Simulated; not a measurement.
# WCH₃ (doublet): geometry optimisation

Aim: relax a generated start of WCH₃ (doublet) and see which bonds hold.

Computed with an electronic-structure code, Gaussian basis. Level: UKS PBE0/def2-TZVP.

## Step 1: Starting geometry

5 atoms, charge 0, spin multiplicity 2.

Atoms are counted from 1 here; the program's logs count them from 0.

Bond lengths: W1–C2 2.153 Å, C2–H3 1.098 Å, C2–H4 1.098 Å, C2–H5 1.098 Å. Angles: W1–C2–H3 108.6°, W1–C2–H4 108.6°, W1–C2–H5 108.6°, H3–C2–H4 110.3°, H3–C2–H5 110.3°, H4–C2–H5 110.3°.

The start was built by rule and, where that kept it together, relaxed with GFN2-xTB. Sticks and bond lists go by distance. No spin-orbit coupling is included. Elements past krypton take def2 core potentials. 

## Step 2: The run

Contents of in.yaml:

```yaml
crystal:
  periodic: [false, false, false]
  atoms:
    - {symbol: W, position_ang: [-0.168086, 0.001208, 0.000999]}
    - {symbol: C, position_ang: [1.984734, -0.014265, -0.011795]}
    - {symbol: H, position_ang: [2.328316, -1.057523, -0.008663]}
    - {symbol: H, position_ang: [2.344878, 0.508061, 0.884819]}
    - {symbol: H, position_ang: [2.334101, 0.499099, -0.917801]}
basis:
  gaussian: {orbitals: def2-TZVP}
magnetization: {spin_polarized: true, initial_magnetization: 1}
hamiltonian: {xc: pbe0}
relax: {f_tol: 0.004, max_steps: 80}
```

Started as:

```sh
$ dft run in.yaml --threads 1 --pin off --events-out ev --progress --plain --max-ram 2176MiB
```

Output:

```text
Functional definition: PBE0
  name "PBE0"
  cite "Adamo & Barone, J. Chem. Phys. 110, 6158 (1999) doi:10.1063/1.478522"
  cite "Perdew, Burke & Ernzerhof, Phys. Rev. Lett. 77, 3865 (1996) doi:10.1103/PhysRevLett.77.3865"
  parent pbe
  parameter a = 0.25
  parameter kappa = 0.804
  parameter beta = 0.06672455060314922
  exchange = (1 - a)*pbe_x(kappa = kappa, mu = beta*pi^2/3) + a*exact_x
  correlation = pbe_c(beta = beta)
712 factors; their error is unknown
mean field evaluation 1: about -2895.7158 eV, gradient 4.0e1 eV
mean field evaluation 2: about -2852.6841 eV, gradient 9.0e1 eV
mean field evaluation 4: about -2903.7290 eV, gradient 7.5e0 eV
mean field evaluation 8: about -2904.5515 eV, gradient 1.3e0 eV
mean field evaluation 16: about -2905.4447 eV, gradient 1.6e-1 eV
mean field evaluation 32: about -2905.4456 eV, gradient 1.5e-5 eV
mean field evaluation 64: about -2905.4307 eV, gradient 7.0e-1 eV
mean field evaluation 96: about -2905.4434 eV, gradient 2.1e-1 eV
mean field evaluation 128: about -2905.4416 eV, gradient 1.2e-1 eV
mean field evaluation 160: about -2905.4343 eV, gradient 2.6e-1 eV
mean field evaluation 192: about -2905.4437 eV, gradient 3.0e-2 eV
mean field -2905.45277042 eV, -106.7734199261 hartree, gradient 1.5e-6 eV, S^2 2.447282; 12 other end points of the search recorded, 0 dependent functions left out
the calculation of the forces begins
reference -2905.45279840 eV, -106.7734209546 hartree; 12, 11 occupied and 77, 78 virtual orbitals, 712 factors
WARN: the results are in doubt because the forces break the atoms' symmetry
relax step   1: F+E_penalty+E_count = -2905.45277042 eV  Δ(F+E_penalty+E_count) = +0.000e0 eV  max|allowed force component| = 1.253e0 eV/Å  Δτ_max = 0.0000 Å  (1216 SCF iters, accepted)
these checks for a lower state are left out or cut short: starts, cluster_reference, orbital_swaps, neighbouring_geometries, increment
712 factors; their error is unknown
mean field evaluation 224: about -2905.5097 eV, gradient 1.8e-5 eV
mean field -2905.50965798 eV, -106.7755105055 hartree, gradient 5.0e-8 eV, S^2 2.396207; 1 other end points of the search recorded, 0 dependent functions left out
the calculation of the forces begins
reference -2905.50968601 eV, -106.7755115357 hartree; 12, 11 occupied and 77, 78 virtual orbitals, 712 factors
relax step   2: F+E_penalty+E_count = -2905.50965798 eV  Δ(F+E_penalty+E_count) = -5.689e-2 eV  max|allowed force component| = 2.612e-1 eV/Å  Δτ_max = 0.0768 Å  (291 SCF iters, accepted)
these checks for a lower state are left out or cut short: starts, cluster_reference, orbital_swaps, neighbouring_geometries, increment
712 factors; their error is unknown
mean field evaluation 256: about -2905.5131 eV, gradient 2.0e-5 eV
mean field -2905.51305228 eV, -106.7756352439 hartree, gradient 1.8e-8 eV, S^2 2.404147; 1 other end points of the search recorded, 0 dependent functions left out
the calculation of the forces begins
reference -2905.51308032 eV, -106.7756362741 hartree; 12, 11 occupied and 77, 78 virtual orbitals, 712 factors
relax step   3: F+E_penalty+E_count = -2905.51305228 eV  Δ(F+E_penalty+E_count) = -3.394e-3 eV  max|allowed force component| = 8.165e-2 eV/Å  Δτ_max = 0.0171 Å  (268 SCF iters, accepted)
these checks for a lower state are left out or cut short: starts, cluster_reference, orbital_swaps, neighbouring_geometries, increment
712 factors; their error is unknown
mean field evaluation 288: about -2905.5133 eV, gradient 5.5e-6 eV
mean field -2905.51333316 eV, -106.7756455661 hartree, gradient 2.5e-8 eV, S^2 2.403405; 1 other end points of the search recorded, 0 dependent functions left out
the calculation of the forces begins
reference -2905.51336120 eV, -106.7756465963 hartree; 12, 11 occupied and 77, 78 virtual orbitals, 712 factors
relax step   4: F+E_penalty+E_count = -2905.51333316 eV  Δ(F+E_penalty+E_count) = -2.809e-4 eV  max|allowed force component| = 3.051e-2 eV/Å  Δτ_max = 0.0052 Å  (267 SCF iters, accepted)
these checks for a lower state are left out or cut short: starts, cluster_reference, orbital_swaps, neighbouring_geometries, increment
712 factors; their error is unknown
mean field evaluation 320: about -2905.4779 eV, gradient 1.9e-3 eV
mean field -2905.51338180 eV, -106.7756473535 hartree, gradient 1.7e-8 eV, S^2 2.402007; 1 other end points of the search recorded, 0 dependent functions left out
the calculation of the forces begins
reference -2905.51340984 eV, -106.7756483838 hartree; 12, 11 occupied and 77, 78 virtual orbitals, 712 factors
relax step   5: F+E_penalty+E_count = -2905.51338180 eV  Δ(F+E_penalty+E_count) = -4.864e-5 eV  max|allowed force component| = 3.232e-3 eV/Å  Δτ_max = 0.0039 Å  (269 SCF iters, accepted)
712 factors; their error is unknown
mean field evaluation 352: about -2903.8985 eV, gradient 1.0e1 eV
mean field evaluation 384: about -2905.3123 eV, gradient 1.9e0 eV
mean field evaluation 416: about -2905.4789 eV, gradient 3.5e-2 eV
mean field evaluation 448: about -2905.4977 eV, gradient 7.5e-2 eV
mean field -2905.51338180 eV, -106.7756473535 hartree, gradient 1.7e-8 eV, S^2 2.402007; 11 other end points of the search recorded, 0 dependent functions left out
the calculation of the forces begins
reference -2905.51340984 eV, -106.7756483838 hartree; 12, 11 occupied and 77, 78 virtual orbitals, 712 factors
Total energy: -2905.51340984 eV, -106.7756483838 hartree
Atom 0 at    -0.108705     0.014450     0.024017 Å, force     0.003232     0.000155     0.000287 eV/Å
Atom 1 at     1.952129    -0.025921    -0.031934 Å, force     0.000876    -0.000074    -0.000126 eV/Å
Atom 2 at     2.338495    -1.052760    -0.004358 Å, force    -0.001098     0.001000     0.000093 eV/Å
Atom 3 at     2.297798     0.500360     0.871334 Å, force    -0.001906    -0.000676    -0.001170 eV/Å
Atom 4 at     2.344226     0.500450    -0.911500 Å, force    -0.001104    -0.000405     0.000916 eV/Å
Dipole moment:    -0.065693     0.016969     0.028622 e Å
```

Run time: 2.4 min. Hardware: 1 thread of Intel Xeon 6975P-C, shared host; peak memory 0.26 GiB.

Relaxation path:

```
step  energy from step 1 (eV)  largest force component (eV/Å)
   1                   0.0000                          1.2526
   2                  -0.0569                          0.2612
   3                  -0.0603                          0.0817
   4                  -0.0606                          0.0305
   5                  -0.0606                          0.0032
```

Bonds that changed most:

| bond | before (Å) | after (Å) | change (Å) |
| --- | --- | --- | --- |
| W1–C2 | 2.153 | 2.062 | -0.091 |
| C2–H4 | 1.098 | 1.101 | +0.003 |
| C2–H3 | 1.098 | 1.097 | -0.001 |
| C2–H5 | 1.098 | 1.097 | -0.001 |

Mulliken charges at the end point, from the report:

```
atom  value (e)
  W1       0.19
  C2      -0.65
  H3       0.15
  H4       0.16
  H5       0.15
```

At the end: Bond lengths: W1–C2 2.062 Å, C2–H3 1.097 Å, C2–H4 1.101 Å, C2–H5 1.097 Å. Angles: W1–C2–H3 111.7°, W1–C2–H4 106.4°, W1–C2–H5 111.7°, H3–C2–H4 108.4°, H3–C2–H5 110.1°, H4–C2–H5 108.4°.

## Step 3: Results

| quantity | value |
| --- | --- |
| steps | 5 |
| energy gained | 0.061 eV |
| shift from the start (rms) | 0.041 Å |
| total energy | -2905.5134 eV |
| dipole moment | 0.35 D |
| ⟨S²⟩ | 2.402 |

What this shows: The bonds of the start are those of the end. W1–C2 went from 2.153 to 2.062 Å. The determinant is spin-contaminated (excess 1.65). No vibrations were run, so this is a stationary point, not a proven minimum, and this spin need not be the ground state's.
